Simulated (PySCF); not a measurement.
# RbI: changing the method, part 2 of 2

PySCF 2.14.0; each run moves one setting of the base script, with the edits that it forces. Earlier steps stand in the parts before.

### Step 5. Pbe (RKS)

Variant 3 changes functional: none (Hartree–Fock) → pbe; SCF type: RHF → RKS; step after the SCF: mp2 → analyze.

File input.py:

```python
from pyscf import gto, dft

mol = gto.M(
    atom='Rb 0 0 0; I 0 0 3.604',
    basis='lanl2dz',
    ecp={'Rb': 'lanl2dz', 'I': 'lanl2dz'},
    charge=0,
    spin=0,
    verbose=4,
)
mf = dft.RKS(mol, xc='pbe')
mf.kernel()
mf.mulliken_pop()
mf.dip_moment()
print('orbital energies (hartree):', mf.mo_energy[..., max(0, mol.nelec[1]-3):mol.nelec[0]+3].round(4))
```

Command:

```
$ OMP_NUM_THREADS=1 python input.py
```

Log:

```text
PySCF version 2.14.0

[INPUT] verbose = 4
[INPUT] num. atoms = 2
[INPUT] num. electrons = 16
[INPUT] charge = 0
[INPUT] spin (= nelec alpha-beta = 2S) = 0
[INPUT] symmetry False subgroup None
[INPUT] Mole.unit = angstrom
[INPUT] Symbol           X                Y                Z      unit          X                Y                Z       unit  Magmom
[INPUT]  1 Rb     0.000000000000   0.000000000000   0.000000000000 AA    0.000000000000   0.000000000000   0.000000000000 Bohr   0.0
[INPUT]  2 I      0.000000000000   0.000000000000   3.604000000000 AA    0.000000000000   0.000000000000   6.810572952932 Bohr   0.0

nuclear repulsion = 9.25032305437292
number of shells = 9
number of NR pGTOs = 35
number of NR cGTOs = 20
basis = lanl2dz
ecp = {'Rb': 'lanl2dz', 'I': 'lanl2dz'}

******** <class 'pyscf.dft.rks.RKS'> ********
method = RKS
initial guess = minao
damping factor = 0
level_shift factor = 0
DIIS = <class 'pyscf.scf.diis.CDIIS'>
diis_start_cycle = 1
diis_space = 8
diis_damp = 0
SCF conv_tol = 1e-09
SCF conv_tol_grad = None
SCF max_cycles = 50
direct_scf = True
direct_scf_tol = 1e-13
XC library pyscf.dft.libxc version 7.0.0
    S. Lehtola, C. Steigemann, M. J.T. Oliveira, and M. A.L. Marques.,  SoftwareX 7, 1–5 (2018)
XC functionals = pbe
    J. P. Perdew, K. Burke, and M. Ernzerhof.,  Phys. Rev. Lett. 77, 3865 (1996)
    J. P. Perdew, K. Burke, and M. Ernzerhof.,  Phys. Rev. Lett. 78, 1396 (1997)
    J. P. Perdew, K. Burke, and M. Ernzerhof.,  Phys. Rev. Lett. 77, 3865 (1996)
    J. P. Perdew, K. Burke, and M. Ernzerhof.,  Phys. Rev. Lett. 78, 1396 (1997)
radial grids:
    Treutler-Ahlrichs [JCP 102, 346 (1995); DOI:10.1063/1.469408] (M4) radial grids

becke partition: Becke, JCP 88, 2547 (1988); DOI:10.1063/1.454033
pruning grids: <function nwchem_prune>
grids dens level: 3
symmetrized grids: False
atomic radii adjust function: <function treutler_atomic_radii_adjust>
small_rho_cutoff = 0
Set gradient conv threshold to 3.16228e-05
Initial guess from minao.
tot grids = 43872
init E= -32.0864534884585
  HOMO = -0.0704272026671492  LUMO = -0.0458666345523342  gap/eV = 0.66833
cycle= 1 E= -35.1176010918437  delta_E= -3.03  |g|= 0.564  |ddm|=  3.8
  HOMO = -0.382103338033189  LUMO = -0.085792130797042  gap/eV = 8.06304
cycle= 2 E= -35.2007600648934  delta_E= -0.0832  |g|= 0.426  |ddm|= 1.76
  HOMO = -0.164491549680652  LUMO = -0.083924542677339  gap/eV = 2.19234
cycle= 3 E= -35.3157825301205  delta_E= -0.115  |g|= 0.0403  |ddm|= 0.887
  HOMO = -0.13729609876908  LUMO = -0.0887371986031855  gap/eV = 1.32135
cycle= 4 E= -35.3176495889001  delta_E= -0.00187  |g|= 0.015  |ddm|= 0.186
  HOMO = -0.141011162199054  LUMO = -0.0893938121291351  gap/eV = 1.40458
cycle= 5 E= -35.3178648340081  delta_E= -0.000215  |g|= 0.00128  |ddm|= 0.0404
  HOMO = -0.141514875468964  LUMO = -0.0898482337996798  gap/eV = 1.40592
cycle= 6 E= -35.3178660389662  delta_E= -1.2e-06  |g|= 0.000142  |ddm|= 0.0028
  HOMO = -0.141571629588747  LUMO = -0.0898787824512051  gap/eV = 1.40663
cycle= 7 E= -35.3178660557969  delta_E= -1.68e-08  |g|= 3.33e-06  |ddm|= 0.000358
  HOMO = -0.141572692790135  LUMO = -0.0898785120158534  gap/eV = 1.40667
cycle= 8 E= -35.3178660558075  delta_E= -1.06e-11  |g|= 1.04e-07  |ddm|= 9.31e-06
  HOMO = -0.141572612222606  LUMO = -0.0898784910004484  gap/eV = 1.40667
Extra cycle  E= -35.3178660558075  delta_E= 4.26e-14  |g|= 1.53e-07  |ddm|= 6.86e-07
converged SCF energy = -35.3178660558075
 ** Mulliken pop  **
pop of  0 Rb 4s           1.99823
pop of  0 Rb 5s           0.16585
pop of  0 Rb 6s           0.01551
pop of  0 Rb 4px          1.99376
pop of  0 Rb 4py          1.99376
pop of  0 Rb 4pz          1.99446
pop of  0 Rb 5px          0.04477
pop of  0 Rb 5py          0.04477
pop of  0 Rb 5pz          0.03257
pop of  0 Rb 6px          0.00352
pop of  0 Rb 6py          0.00352
pop of  0 Rb 6pz          0.00324
pop of  1 I 5s            0.73491
pop of  1 I 6s            1.25933
pop of  1 I 5px           0.91564
pop of  1 I 5py           0.91564
pop of  1 I 5pz           0.84858
pop of  1 I 6px           1.04230
pop of  1 I 6py           1.04230
pop of  1 I 6pz           0.94732
 ** Mulliken atomic charges  **
charge of    0Rb =      0.70603
charge of    1I =     -0.70603
Dipole moment(X, Y, Z, Debye): -0.00000,  0.00000, -13.85044
orbital energies (hartree): [-0.1576 -0.1416 -0.1416 -0.0899 -0.024  -0.024 ]
```

Wall time 0.88 s (1 thread of Arm Neoverse V2, shared host).

Result: E(SCF) = -35.317866 Eh, 8 cycles, μ = 13.85 D.

### Step 6. Pbesol (RKS)

Variant 4 changes functional: none (Hartree–Fock) → pbesol; SCF type: RHF → RKS; step after the SCF: mp2 → analyze.

File input.py:

```python
from pyscf import gto, dft

mol = gto.M(
    atom='Rb 0 0 0; I 0 0 3.604',
    basis='lanl2dz',
    ecp={'Rb': 'lanl2dz', 'I': 'lanl2dz'},
    charge=0,
    spin=0,
    verbose=4,
)
mf = dft.RKS(mol, xc='pbesol')
mf.kernel()
mf.mulliken_pop()
mf.dip_moment()
print('orbital energies (hartree):', mf.mo_energy[..., max(0, mol.nelec[1]-3):mol.nelec[0]+3].round(4))
```

Command:

```
$ OMP_NUM_THREADS=1 python input.py
```

Log:

```text
PySCF version 2.14.0

[INPUT] verbose = 4
[INPUT] num. atoms = 2
[INPUT] num. electrons = 16
[INPUT] charge = 0
[INPUT] spin (= nelec alpha-beta = 2S) = 0
[INPUT] symmetry False subgroup None
[INPUT] Mole.unit = angstrom
[INPUT] Symbol           X                Y                Z      unit          X                Y                Z       unit  Magmom
[INPUT]  1 Rb     0.000000000000   0.000000000000   0.000000000000 AA    0.000000000000   0.000000000000   0.000000000000 Bohr   0.0
[INPUT]  2 I      0.000000000000   0.000000000000   3.604000000000 AA    0.000000000000   0.000000000000   6.810572952932 Bohr   0.0

nuclear repulsion = 9.25032305437292
number of shells = 9
number of NR pGTOs = 35
number of NR cGTOs = 20
basis = lanl2dz
ecp = {'Rb': 'lanl2dz', 'I': 'lanl2dz'}

******** <class 'pyscf.dft.rks.RKS'> ********
method = RKS
initial guess = minao
damping factor = 0
level_shift factor = 0
DIIS = <class 'pyscf.scf.diis.CDIIS'>
diis_start_cycle = 1
diis_space = 8
diis_damp = 0
SCF conv_tol = 1e-09
SCF conv_tol_grad = None
SCF max_cycles = 50
direct_scf = True
direct_scf_tol = 1e-13
XC library pyscf.dft.libxc version 7.0.0
    S. Lehtola, C. Steigemann, M. J.T. Oliveira, and M. A.L. Marques.,  SoftwareX 7, 1–5 (2018)
XC functionals = pbesol
    J. P. Perdew, A. Ruzsinszky, G. I. Csonka, O. A. Vydrov, G. E. Scuseria, L. A. Constantin, X. Zhou, and K. Burke.,  Phys. Rev. Lett. 100, 136406 (2008)
    J. P. Perdew, A. Ruzsinszky, G. I. Csonka, O. A. Vydrov, G. E. Scuseria, L. A. Constantin, X. Zhou, and K. Burke.,  Phys. Rev. Lett. 100, 136406 (2008)
radial grids:
    Treutler-Ahlrichs [JCP 102, 346 (1995); DOI:10.1063/1.469408] (M4) radial grids

becke partition: Becke, JCP 88, 2547 (1988); DOI:10.1063/1.454033
pruning grids: <function nwchem_prune>
grids dens level: 3
symmetrized grids: False
atomic radii adjust function: <function treutler_atomic_radii_adjust>
small_rho_cutoff = 0
Set gradient conv threshold to 3.16228e-05
Initial guess from minao.
tot grids = 43872
init E= -31.9702456128678
  HOMO = -0.0654754787150746  LUMO = -0.0438816607355299  gap/eV = 0.58760
cycle= 1 E= -34.9898378762867  delta_E= -3.02  |g|= 0.598  |ddm|=  3.8
  HOMO = -0.406040915213243  LUMO = -0.0853623606980776  gap/eV = 8.72611
cycle= 2 E= -35.0914183675131  delta_E= -0.102  |g|= 0.451  |ddm|= 1.83
  HOMO = -0.169464745068126  LUMO = -0.0812219287459142  gap/eV = 2.40121
cycle= 3 E= -35.2196095879051  delta_E= -0.128  |g|= 0.0498  |ddm|= 0.93
  HOMO = -0.13700166529946  LUMO = -0.0848401803465273  gap/eV = 1.41939
cycle= 4 E= -35.2222711226335  delta_E= -0.00266  |g|= 0.0131  |ddm|= 0.201
  HOMO = -0.140229162909056  LUMO = -0.0849642058052791  gap/eV = 1.50384
cycle= 5 E= -35.2224349169147  delta_E= -0.000164  |g|= 0.000819  |ddm|= 0.0363
  HOMO = -0.140546300532453  LUMO = -0.0852293039095009  gap/eV = 1.50525
cycle= 6 E= -35.222435384961  delta_E= -4.68e-07  |g|= 8.81e-05  |ddm|= 0.0017
  HOMO = -0.140581827541236  LUMO = -0.0852462161716143  gap/eV = 1.50576
cycle= 7 E= -35.2224353913826  delta_E= -6.42e-09  |g|= 3.33e-06  |ddm|= 0.000219
  HOMO = -0.140583131253044  LUMO = -0.085246425137316  gap/eV = 1.50579
cycle= 8 E= -35.2224353913927  delta_E= -1.01e-11  |g|= 4.07e-08  |ddm|= 8.91e-06
  HOMO = -0.140583127928339  LUMO = -0.0852464362227423  gap/eV = 1.50579
Extra cycle  E= -35.2224353913927  delta_E= 2.84e-14  |g|= 2.12e-08  |ddm|= 1.49e-07
converged SCF energy = -35.2224353913927
 ** Mulliken pop  **
pop of  0 Rb 4s           1.99910
pop of  0 Rb 5s           0.16052
pop of  0 Rb 6s           0.01371
pop of  0 Rb 4px          1.99349
pop of  0 Rb 4py          1.99349
pop of  0 Rb 4pz          1.99400
pop of  0 Rb 5px          0.04418
pop of  0 Rb 5py          0.04418
pop of  0 Rb 5pz          0.03598
pop of  0 Rb 6px          0.00327
pop of  0 Rb 6py          0.00327
pop of  0 Rb 6pz          0.00290
pop of  1 I 5s            0.73287
pop of  1 I 6s            1.26030
pop of  1 I 5px           0.90121
pop of  1 I 5py           0.90121
pop of  1 I 5pz           0.83513
pop of  1 I 6px           1.05785
pop of  1 I 6py           1.05785
pop of  1 I 6pz           0.96548
 ** Mulliken atomic charges  **
charge of    0Rb =      0.71190
charge of    1I =     -0.71190
Dipole moment(X, Y, Z, Debye): -0.00000,  0.00000, -13.99109
orbital energies (hartree): [-0.1568 -0.1406 -0.1406 -0.0852 -0.0205 -0.0205]
```

Wall time 0.89 s (1 thread of Arm Neoverse V2, shared host).

Outcome: E(SCF) = -35.222435 Eh, 8 cycles, μ = 13.99 D.

### Step 7. Comparison

What follows sums up all 2 parts.

```
                     run  E(SCF) (hartree)  from base (eV)  cycles  gap (eV)  SCF dipole (D)              after the SCF
                    base        -34.826315               0       8      6.30           15.66  MP2 correlation -0.453 eV
0.5*hf+0.5*b88,lyp (RKS)        -35.235072  not comparable       7      3.91           15.02                        n/a
     population analysis        -34.826315          0.0000       8      6.30           15.66                        n/a
               pbe (RKS)        -35.317866  not comparable       8      1.41           13.85                        n/a
            pbesol (RKS)        -35.222435  not comparable       8      1.51           13.99                        n/a
```

Wall time on 1 thread of Arm Neoverse V2, shared host, start-up included: base 0.72 s; 0.5*hf+0.5*b88,lyp (RKS) 0.89 s; population analysis 0.54 s; pbe (RKS) 0.88 s; pbesol (RKS) 0.89 s.

In words: Total energies of different functionals can't be compared with each other; differences within one functional can.
